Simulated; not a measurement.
# Cs2Pd3Se4: normal modes, part 2 of 2

The task, for Cs2Pd3Se4: relax the cell and compute the harmonic modes.

DFT PBE, scalar-relativistic, plane waves, PAW. The steps go on from the part before.

## 4. The reference: the undisturbed cell on the scan's mesh

Input file input.yaml:

```yaml
crystal:
  lattice:
    - [0.0, 5.6340739578, 7.4653853547]
    - [3.3215752463, 0.0, 7.4653853547]
    - [3.3215752463, 5.6340739578, 0.0]
  atoms:
    - { symbol: Cs, position: [0.6518593055, 0.6518593055, 0.3481406945] }
    - { symbol: Cs, position: [0.3481406945, 0.3481406945, 0.6518593055] }
    - { symbol: Pd, position: [0.0, 0.0, 0.0] }
    - { symbol: Pd, position: [0.5, 0.5, 0.0] }
    - { symbol: Pd, position: [0.0, 0.0, 0.5] }
    - { symbol: Se, position: [0.7242393008, 0.0600441975, 0.9399558025] }
    - { symbol: Se, position: [0.2757606992, 0.9399558025, 0.0600441975] }
    - { symbol: Se, position: [0.9399558025, 0.2757606992, 0.7242393008] }
    - { symbol: Se, position: [0.0600441975, 0.7242393008, 0.2757606992] }
basis:
  ecutwfc: 420
kpoints:
  mp_grid: { grid: [6, 6, 6] }
hamiltonian:
  xc: pbe
scf:
  occupations: { method: gaussian, width: 0.05 }
output:
  forces: true
  stress: true
  eigenvalues: true
```

On the command line:

```bash
$ dft run input.yaml --threads 2 --pin off --max-ram 5120MiB --backend cpu --events-out ev --progress --plain --runs-dir out
```

The program printed:

```text
Warning: RAYON_NUM_THREADS=2 ignored (pool sized by the plan → 2); use --threads N
Engine: dft, aarch64-unknown-linux-gnu
Pseudopotentials: kind: paw
Pseudopotential: Cs, paw, valence charge 9, recommended cutoff 420 eV (normal), Cs.paw
Pseudopotential: Pd, paw, valence charge 18, recommended cutoff 420 eV (normal), Pd.paw
Pseudopotential: Se, paw, valence charge 16, recommended cutoff 420 eV (normal), Se.paw
Functional definition: PBE
  parameter kappa = 0.804
  parameter beta = 0.06672455060314922
  exchange = pbe_x(kappa = kappa, mu = beta*pi^2/3)
  correlation = pbe_c(beta = beta)
Crystal: 9 atoms, lattice volume = 279.414 Å³
Basis set: ecut = 420 eV, 5429 PW (Γ), exchange–correlation on 128×120×90 points (8 copies of the dense FFT grid, shifted against one another)
Bands: 82, of which v1, the nominal top of the filled ones, is band 68 counted from 1 (67 counted from 0)
Symmetry: 8 space group operations
Space group: Fmmm (ITA 69), of the structure as read, at distance tolerance 6.5e-5 Å
k-points: 46 of 216
Non-local potential: Cs, projectors of the file, l = 0: 3, l = 1: 2, l = 2: 2, l = 3: 2
Non-local potential: Pd, projectors of the file, l = 0: 2, l = 1: 2, l = 2: 2, l = 3: 1
Non-local potential: Se, projectors of the file, l = 0: 2, l = 1: 2, l = 2: 3, l = 3: 1
PAW form: soft (Blöchl's): semilocal exchange-correlation on the pseudo side does not see the compensation charge
PAW one-centre angular grid: Cs, 194 points (default); XC on 64 Gauss nodes
PAW one-centre angular grid: Pd, 590 points (default); XC on 64 Gauss nodes
PAW one-centre angular grid: Se, 590 points (default); XC on 64 Gauss nodes
Initial density: superposition of atomic densities (neutral atoms: chi_scale 0, normalization atom), corrected by the library's trained network
Initial wavefunctions: pseudopotential atomic-orbital guess
Functional: x = pbe(κ = 0.804, μ = 0.2195149727645171), c = pbe(β = 0.06672455060314922)
SCF iter   1: F=—  HF=-54143.230663 eV  |F-HF|=—  |Δ(HF+E_count)|=         —  Δρ=2.68e-3  dr2=2.10e-2  ethr=1.77e-3  ⟨swp⟩=6.1  Hψ=14366  notcnv=0  defer=47
preconditioner: auto → Resta (q_TF=auto, 2.420 Å⁻¹)  ε∞=5.3  [insulator: Δε(μ)=1.095 eV  Ē_g=8.800 eV  σ=0.050 eV  W_gap=1.00  n_scr=78 (ndim 8)  ℏωp=18.3 eV  f_vac=0.160  D(μ)=0.00/eV (n_scr^D=0)  ε∞_Penn≈5.3]
SCF iter   2: F=—  HF=-54143.229734 eV  |F-HF|=—  |Δ(HF+E_count)|=   9.28e-4  Δρ=1.37e-3  dr2=4.08e-3  ethr=1.54e-5  ⟨swp⟩=2.0  Hψ=5788  notcnv=0  defer=199
SCF iter   3: F=—  HF=-54143.229443 eV  |F-HF|=—  |Δ(HF+E_count)|=   2.91e-4  Δρ=6.50e-4  dr2=1.51e-3  ethr=3.00e-6  ⟨swp⟩=2.0  Hψ=6009  notcnv=0  defer=80
automatic band count: iteration 3 solves 79 bands in place of 82: the levels show a gap, and the empty bands left out lie too high to hold charge; the band table lists the bands solved (type scf.n_extra_bands for more)
SCF iter   4: F=—  HF=-54143.229368 eV  |F-HF|=—  |Δ(HF+E_count)|=   7.45e-5  Δρ=1.53e-4  dr2=1.13e-4  ethr=1.11e-6  ⟨swp⟩=2.0  Hψ=4955  notcnv=0  defer=80
SCF iter   5: F=—  HF=-54143.229380 eV  |F-HF|=—  |Δ(HF+E_count)|=   1.19e-5  Δρ=1.47e-4  dr2=9.18e-5  ethr=8.32e-8  ⟨swp⟩=2.0  Hψ=6193  notcnv=0  defer=80
SCF iter   6: F=—  HF=-54143.229273 eV  |F-HF|=—  |Δ(HF+E_count)|=   1.07e-4  Δρ=4.46e-5  dr2=9.96e-6  ethr=6.75e-8  ⟨swp⟩=2.0  Hψ=6190  notcnv=0  defer=80
SCF iter   7: F=—  HF=-54143.229276 eV  |F-HF|=—  |Δ(HF+E_count)|=   2.43e-6  Δρ=1.41e-5  dr2=1.08e-6  ethr=7.32e-9  ⟨swp⟩=2.0  Hψ=4444  notcnv=0  defer=80
SCF iter   8: F=-54143.229278 eV  HF=-54143.229277 eV  |F-HF|=1.67e-7  |Δ(HF+E_count)|=   1.53e-6  Δρ=3.73e-6  dr2=6.49e-8  ethr=7.35e-11  ⟨swp⟩=8.3  Hψ=16445  notcnv=0
SCF 1 converged in 8 iterations: F = -54143.229278 eV  dr2 = 6.49e-8
SCF converged after 8 iterations
Free energy (F): -54143.229278 eV
Harris-Foulkes:  -54143.229277 eV  (|F-HF|=1.67e-7)
Internal energy: -54143.229278 eV  (E = F + TS)
E sigma→0 (E₀):  -54143.229278 eV
Fermi energy:    7.815286 eV
--- Per-component energies (eV) ---
  E_band       = -2699.235956
  E_kinetic    = 2300.692651
  E_local      = -26504.975842  (includes V_loc(G=0)·N_el)
  E_nonlocal   = -1668.202741
  E_hartree    = 12306.630004
  E_xc         = -1271.606871
  E_vxc        = -1280.588207  (∫ρ·V_xc dr)
  E_paw        = -29032.647467  (= ΣΔE_a)
  E_vpaw       = -159.431031  (= ΣTr[D̂ρ^β])
  E_aug_tail   = -0.001765  (compensation charges beyond the density's cutoff)
  E_ewald      = -10273.117247
  E_smearing   = -0.000000  (= −TS)
  E_closure    = 0.000000  (closes the sum)
  Σ components = -54143.229278   (vs F -54143.229278, Δ=0.00e0)
--- Forces (eV/Å), atoms counted from 1 ---
  atom   1  Cs     0.00000000     0.00000000    -0.00013402
  atom   2  Cs    -0.00000000     0.00000000     0.00013402
  atom   3  Pd     0.00000000     0.00000000    -0.00000000
  atom   4  Pd     0.00000000     0.00000000     0.00000000
  atom   5  Pd     0.00000000     0.00000000    -0.00000000
  atom   6  Se    -0.00000000    -0.00023115    -0.00052642
  atom   7  Se     0.00000000     0.00023115     0.00052642
  atom   8  Se     0.00000000    -0.00023115     0.00052642
  atom   9  Se    -0.00000000     0.00023115    -0.00052642
  max |Σ_I F_I| component: 4.80e-28 eV/Å
--- Stress (GPa, compression-positive) ---
       -0.008740       0.000000      -0.000000
        0.000000       0.002002      -0.000000
       -0.000000      -0.000000       0.003919
  P = ⅓ Tr σ = -0.0009 GPa (-0.009 kbar)
--- Band table (eV; the first three rows and the last of 46) ---
  k-point 0: bands = ["-76.5968", "-76.5955", "-76.5738", "-42.5637", "-42.5430", "-42.5419", "-42.5364", "-42.5203", "-42.5144", "-41.9334", "-41.9290", "-41.9100", "-39.9984", "-39.9980", "-39.9953", "-39.9948", "-39.9944", "-39.9941", "-39.9936", "-39.9933", "-39.9923", "-39.9921", "-39.9908", "-39.9904", "-39.9903", "-39.9900", "-39.9899", "-39.9898", "-39.9897", "-39.9896", "-39.9892", "-39.9890", "-14.3297", "-14.2853", "-5.9986", "-5.0923", "-4.9711", "-4.9351", "-1.4123", "-1.3196", "-1.1872", "-1.1115", "-1.0972", "-0.9924", "1.9613", "2.6562", "2.6637", "3.0953", "3.1293", "3.9168", "4.4388", "4.6415", "4.6600", "4.6801", "4.7101", "5.1718", "5.2804", "5.3071", "5.5387", "5.5901", "5.6016", "5.6408", "5.6936", "5.9422", "6.3540", "6.4985", "6.9965", "7.0186", "8.9780", "8.9935", "9.6587", "9.8969", "10.7722", "11.1352", "11.8090", "11.9830", "11.9914", "12.5316", "12.9214"]
  k-point 1: bands = ["-76.5967", "-76.5955", "-76.5738", "-42.5618", "-42.5429", "-42.5420", "-42.5378", "-42.5203", "-42.5150", "-41.9330", "-41.9292", "-41.9104", "-39.9982", "-39.9978", "-39.9954", "-39.9951", "-39.9946", "-39.9940", "-39.9936", "-39.9932", "-39.9923", "-39.9921", "-39.9909", "-39.9904", "-39.9902", "-39.9901", "-39.9899", "-39.9899", "-39.9897", "-39.9897", "-39.9892", "-39.9890", "-14.3266", "-14.2878", "-5.9569", "-5.1543", "-4.9706", "-4.9429", "-1.4094", "-1.2999", "-1.1865", "-1.1128", "-1.0877", "-1.0062", "2.0590", "2.7258", "2.8130", "3.0880", "3.1468", "3.7204", "4.0669", "4.5757", "4.6343", "4.6607", "4.8197", "5.1752", "5.3560", "5.3863", "5.4066", "5.4323", "5.6874", "5.7393", "5.7754", "6.0215", "6.5004", "6.5495", "6.9923", "7.0182", "8.7535", "8.9273", "9.4369", "10.2725", "10.8345", "10.8841", "11.8918", "12.2681", "12.4304", "12.6276", "12.7218"]
  k-point 2: bands = ["-76.5964", "-76.5958", "-76.5739", "-42.5565", "-42.5427", "-42.5422", "-42.5419", "-42.5203", "-42.5159", "-41.9319", "-41.9295", "-41.9113", "-39.9975", "-39.9972", "-39.9958", "-39.9957", "-39.9947", "-39.9938", "-39.9937", "-39.9930", "-39.9923", "-39.9921", "-39.9911", "-39.9904", "-39.9902", "-39.9901", "-39.9899", "-39.9899", "-39.9898", "-39.9897", "-39.9892", "-39.9890", "-14.3189", "-14.2947", "-5.8443", "-5.3090", "-4.9745", "-4.9531", "-1.3897", "-1.2828", "-1.1797", "-1.1145", "-1.0721", "-1.0156", "2.3151", "2.8832", "3.1089", "3.1639", "3.1941", "3.4442", "3.5600", "4.1996", "4.4036", "4.4930", "4.7991", "5.1478", "5.1652", "5.5005", "5.5246", "5.6934", "5.8905", "5.9166", "5.9528", "6.0627", "6.5868", "6.7185", "6.9998", "7.0391", "8.5285", "8.7957", "9.0725", "10.5116", "11.0305", "11.2594", "11.5948", "12.0898", "12.3887", "12.6042", "12.8480"]
  k-point 45: bands = ["-76.5968", "-76.5955", "-76.5738", "-42.5637", "-42.5430", "-42.5419", "-42.5364", "-42.5203", "-42.5144", "-41.9334", "-41.9290", "-41.9100", "-39.9984", "-39.9980", "-39.9953", "-39.9948", "-39.9944", "-39.9941", "-39.9936", "-39.9933", "-39.9923", "-39.9921", "-39.9908", "-39.9904", "-39.9903", "-39.9900", "-39.9899", "-39.9899", "-39.9897", "-39.9896", "-39.9892", "-39.9890", "-14.3179", "-14.2972", "-5.9907", "-5.1049", "-4.9575", "-4.9536", "-1.3377", "-1.2056", "-1.2030", "-1.1685", "-1.1309", "-1.0769", "2.0677", "2.6260", "2.6683", "3.0888", "3.1445", "3.9976", "4.3139", "4.6501", "4.6775", "4.6836", "4.7744", "5.2284", "5.2798", "5.3083", "5.5407", "5.5667", "5.5894", "5.6409", "5.6937", "5.9322", "5.9667", "6.3538", "6.9341", "7.0384", "9.0039", "9.0335", "9.9003", "10.4152", "11.1095", "11.2916", "11.5352", "11.6108", "11.8487", "12.9011", "12.9594"]
```

It took 26 s on 2 threads of Arm Neoverse V2, shared host; peak memory 1.1 GiB.

The reference gives a free energy of -54143.2293 eV, pressure 0.00 GPa, largest force 0.001 eV/Å and gap on the mesh 1.09 eV.

## 5. Normal modes

Edit input.yaml of step 4 so:

```diff
@@ -24,4 +24,8 @@
 output:
-  forces: true
-  stress: true
   eigenvalues: true
+phonons:
+  method: fd
+  supercell: [1, 1, 1]
+  amplitude: 0.02
+  eigenvectors: true
+  dielectric: false
```

On the command line:

```bash
$ dft run input.yaml --threads 2 --pin off --max-ram 5120MiB --backend cpu --events-out ev --progress --plain --runs-dir out
```

The program printed:

```text
Warning: RAYON_NUM_THREADS=2 ignored (pool sized by the plan → 2); use --threads N
[... 10 set-up lines as earlier in the session ...]
Crystal: 9 atoms, lattice volume = 279.414 Å³
Basis set: ecut = 420 eV, 5429 PW (Γ), exchange–correlation on 128×120×90 points (8 copies of the dense FFT grid, shifted against one another)
Bands: 82, of which v1, the nominal top of the filled ones, is band 68 counted from 1 (67 counted from 0)
[... 1 set-up line as earlier in the session ...]
k-points: 46 of 216
[... 10 set-up lines as earlier in the session ...]
SCF iter   1: F=—  HF=-54143.230663 eV  |F-HF|=—  |Δ(HF+E_count)|=         —  Δρ=2.68e-3  dr2=2.10e-2  ethr=1.77e-3  ⟨swp⟩=6.1  Hψ=14366  notcnv=0  defer=47
preconditioner: auto → Resta (q_TF=auto, 2.420 Å⁻¹)  ε∞=5.3  [insulator: Δε(μ)=1.095 eV  Ē_g=8.800 eV  σ=0.050 eV  W_gap=1.00  n_scr=78 (ndim 8)  ℏωp=18.3 eV  f_vac=0.160  D(μ)=0.00/eV (n_scr^D=0)  ε∞_Penn≈5.3]
SCF iter   2: F=—  HF=-54143.229734 eV  |F-HF|=—  |Δ(HF+E_count)|=   9.28e-4  Δρ=1.37e-3  dr2=4.08e-3  ethr=1.54e-5  ⟨swp⟩=2.0  Hψ=5788  notcnv=0  defer=199
SCF iter   3: F=—  HF=-54143.229443 eV  |F-HF|=—  |Δ(HF+E_count)|=   2.91e-4  Δρ=6.50e-4  dr2=1.51e-3  ethr=3.00e-6  ⟨swp⟩=2.0  Hψ=6009  notcnv=0  defer=199
SCF iter   4: F=—  HF=-54143.229366 eV  |F-HF|=—  |Δ(HF+E_count)|=   7.67e-5  Δρ=1.53e-4  dr2=1.13e-4  ethr=1.11e-6  ⟨swp⟩=2.0  Hψ=4955  notcnv=0  defer=199
SCF iter   5: F=—  HF=-54143.229380 eV  |F-HF|=—  |Δ(HF+E_count)|=   1.37e-5  Δρ=1.47e-4  dr2=9.20e-5  ethr=8.31e-8  ⟨swp⟩=2.0  Hψ=6193  notcnv=0  defer=199
SCF iter   6: F=—  HF=-54143.229374 eV  |F-HF|=—  |Δ(HF+E_count)|=   5.61e-6  Δρ=4.45e-5  dr2=9.93e-6  ethr=6.76e-8  ⟨swp⟩=2.0  Hψ=6190  notcnv=0  defer=199
SCF iter   7: F=—  HF=-54143.229276 eV  |F-HF|=—  |Δ(HF+E_count)|=   9.84e-5  Δρ=1.41e-5  dr2=1.08e-6  ethr=7.30e-9  ⟨swp⟩=2.0  Hψ=4444  notcnv=0  defer=199
SCF iter   8: F=—  HF=-54143.229277 eV  |F-HF|=—  |Δ(HF+E_count)|=   1.53e-6  Δρ=3.72e-6  dr2=6.47e-8  ethr=7.92e-10  ⟨swp⟩=2.0  Hψ=4942  notcnv=0  defer=199
SCF iter   9: F=—  HF=-54143.229278 eV  |F-HF|=—  |Δ(HF+E_count)|=   1.77e-7  Δρ=1.73e-6  dr2=1.02e-8  ethr=4.76e-11  ⟨swp⟩=2.0  Hψ=5963  notcnv=0  defer=199
SCF iter  10: F=—  HF=-54143.229278 eV  |F-HF|=—  |Δ(HF+E_count)|=   3.54e-8  Δρ=5.61e-7  dr2=1.20e-9  ethr=7.51e-12  ⟨swp⟩=2.0  Hψ=5965  notcnv=0  defer=199
[... 1 line left out ...]
SCF 1 converged in 11 iterations: F = -54143.229278 eV  dr2 = 9.15e-11
Symmetry: 1 space group operations
k-points: 112 of 216 (time reversal used)
Initial density: handed on by an earlier stage of this run
Initial wavefunctions: those handed on with the density
[... 2 lines left out ...]
preconditioner: auto → Resta (q_TF=auto, 2.420 Å⁻¹)  ε∞=5.3  [insulator: Δε(μ)=1.092 eV  Ē_g=8.810 eV  σ=0.050 eV  W_gap=1.00  n_scr=78 (ndim 8)  ℏωp=18.3 eV  f_vac=0.160  D(μ)=0.00/eV (n_scr^D=0)  ε∞_Penn≈5.3]
[... 10 lines left out ...]
SCF 2 converged in 11 iterations: F = -54143.227376 eV  dr2 = 5.97e-11
Symmetry: 2 space group operations
k-points: 68 of 216 (time reversal used)
[... 13 lines left out ...]
SCF 3 converged in 12 iterations: F = -54143.226895 eV  dr2 = 1.88e-11
[... 2 lines left out ...]
preconditioner: auto → Resta (q_TF=auto, 2.420 Å⁻¹)  ε∞=5.3  [insulator: Δε(μ)=1.093 eV  Ē_g=8.810 eV  σ=0.050 eV  W_gap=1.00  n_scr=78 (ndim 8)  ℏωp=18.3 eV  f_vac=0.160  D(μ)=0.00/eV (n_scr^D=0)  ε∞_Penn≈5.3]
[... 6 lines left out ...]
SCF iter   8: F=—  HF=-54143.227684 eV  |F-HF|=—  |Δ(HF+E_count)|=   2.03e-8  Δρ=2.68e-6  dr2=2.84e-8  ethr=9.18e-11  ⟨swp⟩=2.6  Hψ=14250  notcnv=0  defer=489
SCF iter   9: F=—  HF=-54143.227684 eV  |F-HF|=—  |Δ(HF+E_count)|=   3.65e-9  Δρ=7.28e-7  dr2=1.94e-9  ethr=2.09e-11  ⟨swp⟩=2.0  Hψ=10917  notcnv=0  defer=489
SCF iter  10: F=—  HF=-54143.227684 eV  |F-HF|=—  |Δ(HF+E_count)|=   2.26e-9  Δρ=3.24e-7  dr2=4.55e-10  ethr=1.43e-12  ⟨swp⟩=2.0  Hψ=14166  notcnv=0  defer=489
SCF iter  11: F=—  HF=-54143.227684 eV  |F-HF|=—  |Δ(HF+E_count)|=  6.26e-10  Δρ=1.85e-7  dr2=1.59e-10  ethr=1.00e-12  ⟨swp⟩=2.0  Hψ=11573  notcnv=0  defer=489
SCF iter  12: F=-54143.227684 eV  HF=-54143.227684 eV  |F-HF|=1.46e-11  |Δ(HF+E_count)|=  5.82e-11  Δρ=1.12e-7  dr2=5.05e-11  ethr=1.00e-12  ⟨swp⟩=4.0  Hψ=28441  notcnv=0
SCF 4 converged in 12 iterations: F = -54143.227684 eV  dr2 = 5.05e-11
iter 1 solved again at ethr=7.07e-7 eV; its pass at ethr=3.10e-3 eV (dr2=9.62e-4 eV) is discarded
SCF iter   1: F=—  HF=-54143.229468 eV  |F-HF|=—  |Δ(HF+E_count)|=         —  Δρ=3.19e-4  dr2=9.44e-4  ethr=7.07e-7  ⟨swp⟩=2.6  Hψ=32411  notcnv=0  defer=942
preconditioner: auto → Resta (q_TF=auto, 2.420 Å⁻¹)  ε∞=5.3  [insulator: Δε(μ)=1.095 eV  Ē_g=8.812 eV  σ=0.050 eV  W_gap=1.00  n_scr=78 (ndim 8)  ℏωp=18.3 eV  f_vac=0.160  D(μ)=0.00/eV (n_scr^D=0)  ε∞_Penn≈5.3]
SCF iter   2: F=—  HF=-54143.229262 eV  |F-HF|=—  |Δ(HF+E_count)|=   2.06e-4  Δρ=1.69e-4  dr2=2.52e-4  ethr=6.94e-7  ⟨swp⟩=2.0  Hψ=9251  notcnv=0  defer=942
SCF iter   3: F=—  HF=-54143.229195 eV  |F-HF|=—  |Δ(HF+E_count)|=   6.73e-5  Δρ=1.28e-4  dr2=8.01e-5  ethr=1.85e-7  ⟨swp⟩=2.0  Hψ=11590  notcnv=0  defer=942
SCF iter   4: F=—  HF=-54143.229179 eV  |F-HF|=—  |Δ(HF+E_count)|=   1.55e-5  Δρ=3.83e-5  dr2=7.05e-6  ethr=5.89e-8  ⟨swp⟩=2.2  Hψ=11752  notcnv=0  defer=942
Step cancelled. What follows is not a result of the run: it is the report of the last solve that finished, which converged after 12 SCF iterations.
Free energy (F): -54143.227684 eV
Harris-Foulkes:  -54143.227684 eV  (|F-HF|=1.46e-11)
Internal energy: -54143.227684 eV  (E = F + TS)
E sigma→0 (E₀):  -54143.227684 eV
Fermi energy:    7.815473 eV
--- Per-component energies (eV) ---
  E_band       = -2699.263187
  E_kinetic    = 2300.697732
  E_local      = -26505.001653  (includes V_loc(G=0)·N_el)
  E_nonlocal   = -1668.208558
  E_hartree    = 12306.637746
  E_xc         = -1271.608322
  E_vxc        = -1280.590012  (∫ρ·V_xc dr)
  E_paw        = -29032.641367  (= ΣΔE_a)
  E_vpaw       = -159.434392  (= ΣTr[D̂ρ^β])
  E_aug_tail   = -0.001765  (compensation charges beyond the density's cutoff)
  E_ewald      = -10273.101497
  E_smearing   = -0.000000  (= −TS)
  E_closure    = 0.000000  (closes the sum)
  Σ components = -54143.227684   (vs F -54143.227684, Δ=0.00e0)
--- Forces (eV/Å), atoms counted from 1 ---
  atom   1  Cs    -0.00142891     0.00266199     0.00210890
  atom   2  Cs    -0.00135205     0.00256956     0.00230041
  atom   3  Pd     0.01220010     0.02135104     0.00869541
  atom   4  Pd    -0.00114480     0.00144812     0.00740268
  atom   5  Pd    -0.06851035    -0.08561295    -0.13982578
  atom   6  Se    -0.00821843     0.00040770     0.01645720
  atom   7  Se    -0.00841065     0.00074352     0.01795810
  atom   8  Se     0.04036432     0.02875464     0.04472172
  atom   9  Se     0.03649991     0.02767911     0.04018142
  max |Σ_I F_I| component: 2.73e-6 eV/Å
End of that report.
Error: SIGTERM received: cancelled by the caller after 4 completed SCF iterations
```

Run time: 6.8 min. Hardware: 2 threads of Arm Neoverse V2, shared host.

It was stopped at the time limit.

## 6. Summary of results

What follows sums up all 2 parts. Changes of volume or cell count from the first structure of part 1.

| quantity | value |
| --- | --- |
| relaxed cell (conventional) | a = 6.643 Å, b = 11.268 Å, c = 14.931 Å, α = 90.00°, β = 90.00°, γ = 90.00° |
| space group (0.01 Å) | Fmmm (No. 69) |
| volume | 31.05 Å³/atom |
| formation energy (elements from runs with the same settings, not shown) | -0.76 eV/atom |
| zone-centre modes of this cell by finite displacements | timeout |

What this shows: The cell grew by 4.8 % in volume on relaxing. This part did not finish, so it gives no result.
